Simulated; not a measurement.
# Cu on a CoSi₂(111) slab cut from the Fm-3m phase: a probe moved over the surface at fixed height, part 4 of 4

How does the energy of Cu on a CoSi₂(111) slab cut from the Fm-3m phase (6 atoms of substrate and one adsorbate in a 1 × 1 cell) change over two coordinates at once? A grid of runs gives the map.

DFT PBE+D3(BJ), scalar-relativistic, plane waves, PAW.

### 9 Point (1/6, 4/6) of the map's two axes

Contents of input.yaml:

```yaml
crystal:
  lattice:
    - [3.7509472838, 0.0, 0.0]
    - [-1.8754736419, 3.2484156361, 0.0]
    - [0.0, 0.0, 21.9234027988]
  atoms:
    - { symbol: Si, position: [0.0, 0.0, 0.1824534283] }
    - { symbol: Co, position: [0.6666666667, 0.3333333333, 0.2173777015] }
    - { symbol: Si, position: [0.3333333333, 0.6666666667, 0.2523019746] }
    - { symbol: Si, position: [0.6666666667, 0.3333333333, 0.3209237326] }
    - { symbol: Co, position: [0.3333333333, 0.6666666667, 0.3578303649] }
    - { symbol: Si, position: [0.0, 0.0, 0.3887810153] }
    - { symbol: Cu, position: [0.1666666667, 0.6666666667, 0.5438664293] }
basis:
  ecutwfc: 420
kpoints:
  mp_grid: { grid: [9, 9, 1] }
hamiltonian:
  xc: pbe
  pseudopotentials: { kind: paw, paw: { folder: soft_1 } }
  dispersion: d3bj
scf:
  occupations: { method: gaussian, width: 0.1 }
output:
  forces: true
  eigenvalues: true
efield:
  axis: 3
  dipole_correction: true
  ramp_width: 0.04
```

Command:

```sh
> dft run input.yaml --threads 1 --pin off --max-ram 3072MiB --backend cpu --events-out ev --progress --plain --runs-dir out
```

What it wrote:

```text
Warning: RAYON_NUM_THREADS=1 ignored (pool sized by the plan → 1); use --threads N
Engine: dft, aarch64-unknown-linux-gnu
Pseudopotentials: kind: paw
Pseudopotential: Si, paw, valence charge 4, recommended cutoff 420 eV (normal), <dir>
Pseudopotential: Co, paw, valence charge 17, recommended cutoff 420 eV (normal), <dir>
Pseudopotential: Cu, paw, valence charge 19, recommended cutoff 420 eV (normal), <dir>
Functional definition: PBE
  parameter kappa = 0.804
  parameter beta = 0.06672455060314922
  exchange = pbe_x(kappa = kappa, mu = beta*pi^2/3)
  correlation = pbe_c(beta = beta)
Crystal: 7 atoms, lattice volume = 267.129 Å³
Basis set: ecut = 420 eV, 5245 PW (Γ), exchange–correlation on 54×54×300 points (8 copies of the dense FFT grid, shifted against one another)
Bands: 42, of which v1, the nominal top of the filled ones, is band 35 counted from 1 (34 counted from 0)
Symmetry: 1 space group operations
Space group: P1 (ITA 1), of the structure as read, at distance tolerance 6.4e-5 Å
k-points: 41 of 81 (time reversal used)
Non-local potential: Si, projectors of the file, l = 0: 2, l = 1: 2, l = 2: 1
Non-local potential: Co, projectors of the file, l = 0: 3, l = 1: 2, l = 2: 3, l = 3: 1
Non-local potential: Cu, projectors of the file, l = 0: 3, l = 1: 2, l = 2: 3, l = 3: 1
PAW form: soft (Blöchl's): semilocal exchange-correlation on the pseudo side does not see the compensation charge
PAW one-centre angular grid: Si, 110 points (default); XC on 64 Gauss nodes
PAW one-centre angular grid: Co, 590 points (default); XC on 64 Gauss nodes
PAW one-centre angular grid: Cu, 590 points (default); XC on 64 Gauss nodes
Initial wavefunctions: pseudopotential atomic-orbital guess
Functional: x = pbe(κ = 0.804, μ = 0.2195149727645171), c = pbe(β = 0.06672455060314922)
SCF iter   1: F=—  HF=-19436.501049 eV  |F-HF|=—  |Δ(HF+E_count)|=         —  Δρ=4.37e-1  dr2=1.33e3  ethr=3.10e-3  p=0.000 e·Å  D=2.22e-8 V/Å  ΔV_dip=-0.00 eV  dr2_dipole=4.68e2  V_vac-E_F(+/−)=5.14/5.14 eV  ⟨swp⟩=10.6  Hψ=9126  notcnv=0
efield: sawtooth ramp at fractional position 0.8432 (placed from the atoms, in the widest stretch of the axis that holds none; the zero of the levels goes with the place), width 0.0400; the density the first Hamiltonian is built on has a dipole p = 0.000 e·Å; the dipole correction subtracts the counter field D = 2.22e-8 V/Å, which shifts the + side's vacuum level by -0.00 eV against the − side's; the planar-averaged density in the ramp window peaks in size at 1.1e-5 e/Å³
preconditioner: auto → LDOS  [metal: Δε(μ)=0.003 eV  Ē_g=6.763 eV  σ=0.100 eV  W_gap=0.02  n_scr=56 (ndim 8)  ℏωp=15.2 eV  f_vac=0.490  D(μ)=29.96/eV (n_scr^D=432)  β→1.0]
SCF iter   2: F=—  HF=-19433.874160 eV  |F-HF|=—  |Δ(HF+E_count)|=    2.63e0  Δρ=3.36e-1  dr2=3.24e2  ethr=3.10e-3  p=-0.013 e·Å  D=-8.50e-3 V/Å  ΔV_dip=0.19 eV  dr2_dipole=3.26e1  V_vac-E_F(+/−)=2.52/2.32 eV  ⟨swp⟩=8.4  Hψ=5505  notcnv=0  defer=7
SCF iter   3: F=—  HF=-19431.182228 eV  |F-HF|=—  |Δ(HF+E_count)|=    2.69e0  Δρ=2.71e-1  dr2=2.19e2  ethr=3.10e-3  p=-0.001 e·Å  D=-7.52e-4 V/Å  ΔV_dip=0.02 eV  dr2_dipole=2.94e1  V_vac-E_F(+/−)=3.12/3.10 eV  ⟨swp⟩=4.5  Hψ=4934  notcnv=0  defer=57
SCF iter   4: F=—  HF=-19422.740543 eV  |F-HF|=—  |Δ(HF+E_count)|=    8.44e0  Δρ=9.55e-2  dr2=3.95e1  ethr=3.10e-3  p=0.060 e·Å  D=4.06e-2 V/Å  ΔV_dip=-0.89 eV  dr2_dipole=1.27e1  V_vac-E_F(+/−)=4.43/5.31 eV  ⟨swp⟩=4.6  Hψ=4390  notcnv=0  defer=64
SCF iter   5: F=—  HF=-19421.983796 eV  |F-HF|=—  |Δ(HF+E_count)|=   7.57e-1  Δρ=5.26e-2  dr2=1.01e1  ethr=3.10e-3  p=0.046 e·Å  D=3.11e-2 V/Å  ΔV_dip=-0.68 eV  dr2_dipole=3.13e0  V_vac-E_F(+/−)=5.00/5.68 eV  ⟨swp⟩=3.8  Hψ=3105  notcnv=0  defer=71
SCF iter   6: F=—  HF=-19421.077819 eV  |F-HF|=—  |Δ(HF+E_count)|=   9.06e-1  Δρ=1.00e-2  dr2=4.15e-1  ethr=3.10e-3  p=0.015 e·Å  D=1.03e-2 V/Å  ΔV_dip=-0.23 eV  dr2_dipole=2.62e-5  V_vac-E_F(+/−)=5.21/5.44 eV  ⟨swp⟩=4.5  Hψ=3902  notcnv=0  defer=66
SCF iter   7: F=—  HF=-19421.351957 eV  |F-HF|=—  |Δ(HF+E_count)|=   2.74e-1  Δρ=7.01e-2  dr2=2.48e1  ethr=6.01e-4  p=0.001 e·Å  D=7.80e-4 V/Å  ΔV_dip=-0.02 eV  dr2_dipole=7.75e0  V_vac-E_F(+/−)=4.80/4.82 eV  ⟨swp⟩=3.1  Hψ=3653  notcnv=0  defer=83  recentre
SCF iter   8: F=—  HF=-19421.137761 eV  |F-HF|=—  |Δ(HF+E_count)|=   2.14e-1  Δρ=1.82e-2  dr2=1.17e0  ethr=6.01e-4  p=0.007 e·Å  D=4.52e-3 V/Å  ΔV_dip=-0.10 eV  dr2_dipole=1.92e-1  V_vac-E_F(+/−)=4.75/4.85 eV  ⟨swp⟩=3.8  Hψ=4283  notcnv=0  defer=78
SCF iter   9: F=—  HF=-19421.054591 eV  |F-HF|=—  |Δ(HF+E_count)|=   8.32e-2  Δρ=6.92e-3  dr2=2.99e-1  ethr=6.01e-4  p=0.016 e·Å  D=1.09e-2 V/Å  ΔV_dip=-0.24 eV  dr2_dipole=9.36e-2  V_vac-E_F(+/−)=4.71/4.95 eV  ⟨swp⟩=2.2  Hψ=2716  notcnv=0  defer=66
SCF iter  10: F=—  HF=-19421.065032 eV  |F-HF|=—  |Δ(HF+E_count)|=   1.04e-2  Δρ=8.37e-3  dr2=3.29e-1  ethr=4.33e-4  p=0.017 e·Å  D=1.15e-2 V/Å  ΔV_dip=-0.25 eV  dr2_dipole=9.54e-2  V_vac-E_F(+/−)=4.73/4.98 eV  ⟨swp⟩=1.0  Hψ=1656  notcnv=0  defer=66
SCF iter  11: F=—  HF=-19421.044183 eV  |F-HF|=—  |Δ(HF+E_count)|=   2.08e-2  Δρ=4.36e-3  dr2=1.31e-1  ethr=4.33e-4  p=0.018 e·Å  D=1.24e-2 V/Å  ΔV_dip=-0.27 eV  dr2_dipole=5.10e-2  V_vac-E_F(+/−)=4.71/4.98 eV  ⟨swp⟩=1.3  Hψ=1668  notcnv=0  defer=66
SCF iter  12: F=—  HF=-19421.041571 eV  |F-HF|=—  |Δ(HF+E_count)|=   2.61e-3  Δρ=3.70e-3  dr2=9.49e-2  ethr=1.90e-4  p=0.016 e·Å  D=1.07e-2 V/Å  ΔV_dip=-0.24 eV  dr2_dipole=3.56e-2  V_vac-E_F(+/−)=4.73/4.97 eV  ⟨swp⟩=1.1  Hψ=2054  notcnv=0  defer=66
SCF iter  13: F=—  HF=-19421.038028 eV  |F-HF|=—  |Δ(HF+E_count)|=   3.54e-3  Δρ=2.50e-3  dr2=4.33e-2  ethr=1.38e-4  p=0.014 e·Å  D=9.52e-3 V/Å  ΔV_dip=-0.21 eV  dr2_dipole=1.61e-2  V_vac-E_F(+/−)=4.75/4.96 eV  ⟨swp⟩=1.0  Hψ=1656  notcnv=0  defer=66
SCF iter  14: F=—  HF=-19421.035965 eV  |F-HF|=—  |Δ(HF+E_count)|=   2.06e-3  Δρ=1.25e-3  dr2=2.00e-2  ethr=6.28e-5  p=0.008 e·Å  D=5.67e-3 V/Å  ΔV_dip=-0.12 eV  dr2_dipole=9.94e-3  V_vac-E_F(+/−)=4.82/4.94 eV  ⟨swp⟩=2.0  Hψ=1905  notcnv=0  defer=66
SCF iter  15: F=—  HF=-19421.035272 eV  |F-HF|=—  |Δ(HF+E_count)|=   6.92e-4  Δρ=4.10e-4  dr2=1.99e-3  ethr=2.90e-5  p=0.010 e·Å  D=7.07e-3 V/Å  ΔV_dip=-0.16 eV  dr2_dipole=1.01e-3  V_vac-E_F(+/−)=4.79/4.95 eV  ⟨swp⟩=1.2  Hψ=2058  notcnv=0  defer=66
SCF iter  16: F=—  HF=-19421.035176 eV  |F-HF|=—  |Δ(HF+E_count)|=   9.60e-5  Δρ=1.00e-4  dr2=4.40e-5  ethr=2.89e-6  p=0.011 e·Å  D=7.66e-3 V/Å  ΔV_dip=-0.17 eV  dr2_dipole=1.55e-5  V_vac-E_F(+/−)=4.78/4.95 eV  ⟨swp⟩=1.6  Hψ=1763  notcnv=0  defer=66
SCF iter  17: F=—  HF=-19421.035182 eV  |F-HF|=—  |Δ(HF+E_count)|=   5.82e-6  Δρ=3.42e-5  dr2=4.63e-6  ethr=6.37e-8  p=0.011 e·Å  D=7.71e-3 V/Å  ΔV_dip=-0.17 eV  dr2_dipole=1.38e-6  V_vac-E_F(+/−)=4.78/4.95 eV  ⟨swp⟩=2.4  Hψ=2556  notcnv=0  defer=66
SCF iter  18: F=—  HF=-19421.035182 eV  |F-HF|=—  |Δ(HF+E_count)|=   1.72e-7  Δρ=1.21e-5  dr2=3.17e-7  ethr=6.71e-9  p=0.011 e·Å  D=7.69e-3 V/Å  ΔV_dip=-0.17 eV  dr2_dipole=3.18e-8  V_vac-E_F(+/−)=4.78/4.95 eV  ⟨swp⟩=2.0  Hψ=1880  notcnv=0  defer=66
SCF iter  19: F=—  HF=-19421.035182 eV  |F-HF|=—  |Δ(HF+E_count)|=   1.31e-7  Δρ=2.97e-6  dr2=2.28e-7  ethr=1.45e-10  p=0.011 e·Å  D=7.68e-3 V/Å  ΔV_dip=-0.17 eV  dr2_dipole=1.22e-7  V_vac-E_F(+/−)=4.78/4.95 eV  ⟨swp⟩=19.2  Hψ=9411  notcnv=0
SCF iter  20: F=-19421.035182 eV  HF=-19421.035182 eV  |F-HF|=9.12e-8  |Δ(HF+E_count)|=   3.11e-9  Δρ=1.57e-6  dr2=6.10e-8  ethr=1.45e-10  p=0.011 e·Å  D=7.69e-3 V/Å  ΔV_dip=-0.17 eV  dr2_dipole=3.20e-8  V_vac-E_F(+/−)=4.78/4.95 eV  ⟨swp⟩=3.2  Hψ=5709  notcnv=0
SCF 1 converged in 20 iterations: F = -19421.035182 eV  dr2 = 6.10e-8
SCF converged after 20 iterations
Free energy (F): -19421.035182 eV
Harris-Foulkes:  -19421.035182 eV  (|F-HF|=9.12e-8)
Internal energy: -19421.011062 eV  (E = F + TS)
E sigma→0 (E₀):  -19421.023122 eV
Entropy (-TS):   -0.024120 eV (-3.446 meV/atom)
Fermi energy:    1.176937 eV
Dipole field:    D = 0.007897 V/Å  (p = 0.011658 e·Å, saw-weighted, corrected)
Work function:   Φ+ = 4.7801 eV   Φ− = 4.9532 eV
Levels:          The Fermi level and band energies are counted from a zero that moves with the ramp; work functions are not
--- Per-component energies (eV) ---
  E_band       = -1757.148500
  E_kinetic    = 1017.632267
  E_local      = -53952.625468  (includes V_loc(G=0)·N_el)
  E_nonlocal   = 1871.902520
  E_hartree    = 25858.615299
  E_xc         = -477.910250
  E_vxc        = -515.541423  (∫ρ·V_xc dr)
  E_paw        = -7024.416648  (= ΣΔE_a)
  E_vpaw       = -1895.778723  (= ΣTr[D̂ρ^β])
  E_aug_tail   = 0.001058  (compensation charges beyond the density's cutoff)
  E_efield     = 0.000046  (sawtooth field / dipole correction)
  E_vefield    = 0.063840  (∫n·V_field dr)
  E_ewald      = 13287.932862
  E_disp       = -2.142749  (pairwise vdW)
  E_smearing   = -0.024120  (= −TS)
  E_closure    = 0.000000  (closes the sum)
  Σ components = -19421.035182   (vs F -19421.035182, Δ=0.00e0)
--- Forces (eV/Å), atoms counted from 1 ---
  atom   1  Si     0.00139327    -0.00081734     0.39992682
  atom   2  Co     0.00073059    -0.00132525    -0.60061957
  atom   3  Si    -0.00234462     0.00036720     0.21385730
  atom   4  Si    -0.00394468     0.00047720    -0.00965529
  atom   5  Co    -0.02082132     0.00121938     0.22108300
  atom   6  Si     0.01621424    -0.01518152     0.25179837
  atom   7  Cu     0.00877457     0.01526031    -0.47638557
  max |Σ_I F_I| component: 5.06e-6 eV/Å
--- Band table (eV; the first three rows and the last of 41) ---
  k-point 0: bands = ["-109.4111", "-93.4717", "-93.4644", "-66.8647", "-66.8531", "-66.7945", "-56.8300", "-56.8242", "-56.8084", "-56.8068", "-56.7328", "-56.7189", "-11.3907", "-9.3633", "-5.9927", "-2.6569", "-2.6558", "-2.5284", "-2.3830", "-2.3828", "-1.6771", "-0.6725", "-0.6357", "-0.6351", "-0.3241", "-0.3221", "0.1544", "0.2555", "0.2560", "0.4099", "0.4193", "0.4360", "2.1608", "2.1629", "3.2081", "3.6533", "4.0810", "4.0835", "4.2687", "4.5955", "5.2310", "5.2317"]
  k-point 1: bands = ["-109.4111", "-93.4717", "-93.4644", "-66.8647", "-66.8532", "-66.7945", "-56.8301", "-56.8244", "-56.8085", "-56.8070", "-56.7328", "-56.7189", "-11.2225", "-9.1954", "-5.9027", "-3.2731", "-2.6460", "-2.6209", "-2.2656", "-2.1162", "-1.6026", "-0.8560", "-0.7319", "-0.5209", "-0.2906", "-0.2648", "0.0306", "0.2460", "0.2778", "0.3850", "0.4114", "0.4479", "1.4394", "1.7841", "2.8588", "3.3045", "3.4776", "3.6261", "4.2138", "4.7264", "5.1695", "5.7375"]
  k-point 2: bands = ["-109.4111", "-93.4717", "-93.4644", "-66.8648", "-66.8532", "-66.7945", "-56.8305", "-56.8248", "-56.8089", "-56.8075", "-56.7327", "-56.7189", "-10.7236", "-8.7025", "-5.7082", "-4.2596", "-3.1981", "-2.5977", "-1.9557", "-1.8708", "-1.5923", "-1.1104", "-0.8852", "-0.4014", "-0.2628", "-0.2053", "0.0537", "0.2545", "0.3343", "0.3370", "0.4005", "0.4636", "0.7861", "1.0986", "1.1714", "2.3364", "3.1734", "3.3811", "4.5723", "4.7769", "5.4403", "5.7746"]
  k-point 40: bands = ["-109.4111", "-93.4716", "-93.4644", "-66.8648", "-66.8534", "-66.7945", "-56.8310", "-56.8259", "-56.8098", "-56.8081", "-56.7326", "-56.7188", "-9.2892", "-7.4089", "-6.5554", "-5.3415", "-4.0219", "-3.0907", "-2.5105", "-1.6214", "-1.2012", "-1.1192", "-0.8603", "-0.6103", "-0.3361", "-0.2492", "-0.1300", "0.0998", "0.2426", "0.2876", "0.3721", "0.3806", "0.4588", "0.5907", "0.7576", "1.6751", "2.4583", "3.1974", "3.9719", "4.9749", "5.1585", "5.6666"]
```

Wall time 70 s (1 thread of Arm Neoverse V2, shared host); peak memory 0.63 GiB.

This gives work function 4.78 eV (top face), 4.95 eV (bottom face); dipole along +c 0.012 e·Å per cell.

### 10 Point (3/6, 2/6) of the map's two axes

Changes to input.yaml since step 9:

```diff
@@ -12,3 +12,3 @@
     - { symbol: Si, position: [0.0, 0.0, 0.3887810153] }
-    - { symbol: Cu, position: [0.1666666667, 0.6666666667, 0.5438664293] }
+    - { symbol: Cu, position: [0.5, 0.3333333333, 0.5438664293] }
 basis:
```

Command:

```sh
> dft run input.yaml --threads 1 --pin off --max-ram 3072MiB --backend cpu --events-out ev --progress --plain --runs-dir out
```

What it wrote, shortened:

```text
[...]
SCF converged after 16 iterations
Free energy (F): -19420.998522 eV
[...]
E sigma→0 (E₀):  -19420.986772 eV
Entropy (-TS):   -0.023501 eV (-3.357 meV/atom)
Fermi energy:    1.180837 eV
Dipole field:    D = 0.006736 V/Å  (p = 0.009945 e·Å, saw-weighted, corrected)
Work function:   Φ+ = 4.7937 eV   Φ− = 4.9414 eV
[...]
--- Forces (eV/Å), atoms counted from 1 ---
  atom   1  Si     0.00153850     0.00095341     0.41053785
  atom   2  Co     0.00362220     0.00125415    -0.59631714
  atom   3  Si    -0.00005795    -0.00117208     0.20534340
  atom   4  Si     0.00095363    -0.00109574     0.00345734
  atom   5  Co     0.00807681    -0.00742714     0.14265310
  atom   6  Si     0.03101096     0.01284458     0.23162694
  atom   7  Cu    -0.04514403    -0.00535696    -0.39730080
[...]
--- Band table (eV; the first three rows and the last of 41) ---
[...]
```

Run time: 55 s. Hardware: 1 thread of Arm Neoverse V2, shared host; peak memory 0.63 GiB.

From the log: work function 4.79 eV (top face), 4.94 eV (bottom face); dipole along +c 0.010 e·Å per cell.

### 11 Energy over the grid

10 points were computed, 26 more follow by symmetry. Energies in meV, from the lowest computed point:

```
position of Cu7 along the second surface vector, from above Si6 ↓, position of Cu7 along the first surface vector, from above Si6 →  0/6  1/6  2/6  3/6  4/6  5/6
                                                                                                                                5/6   13   24   33   33   24   13
                                                                                                                                4/6   39   33   30   33   39   42
                                                                                                                                3/6   51   33   33   51   70   70
                                                                                                                                2/6   39   24   39   70   85   70
                                                                                                                                1/6   13   13   42   70   70   42
                                                                                                                                0/6    0   13   39   51   39   13
```

Energy (meV) at eleven even steps along the easiest path on the interpolated surface, from (0/6, 0/6) of the map's two axes: 0, 10, 26, 31, 30, 30, 28, 22, 13, 4, 0.

### 12 What came out

This closing draws on all 4 parts.

| quantity | value |
| --- | --- |
| lowest point | the top site over a surface Si atom, (0/6, 0/6) of the map's two axes |
| highest computed point | (4/6, 2/6) of the map's two axes, 85 meV above the lowest |
| time for all points | 7.3 min on 1 thread, shared host |

What this shows: The lowest computed point is at the top site over a surface Si atom, (0/6, 0/6) of the map's two axes. The highest computed point, a threefold hollow over a third-layer Si atom, (4/6, 2/6) of the map's two axes, lies 85 meV above the lowest. On the interpolated surface the easiest way out of the lowest well to its copy in the next cell or period passes a barrier of about 31 meV. The runs have no spin polarisation, so an open-shell adsorbate far from the surface lies too high. The runs have no spin polarisation; a magnetic state may lie lower. The host is rigid and the atom is kept to this plane, so wells and barriers of the map are not those of diffusion. Spin polarisation is off in the runs that give these values; a magnetic solution could lie lower.
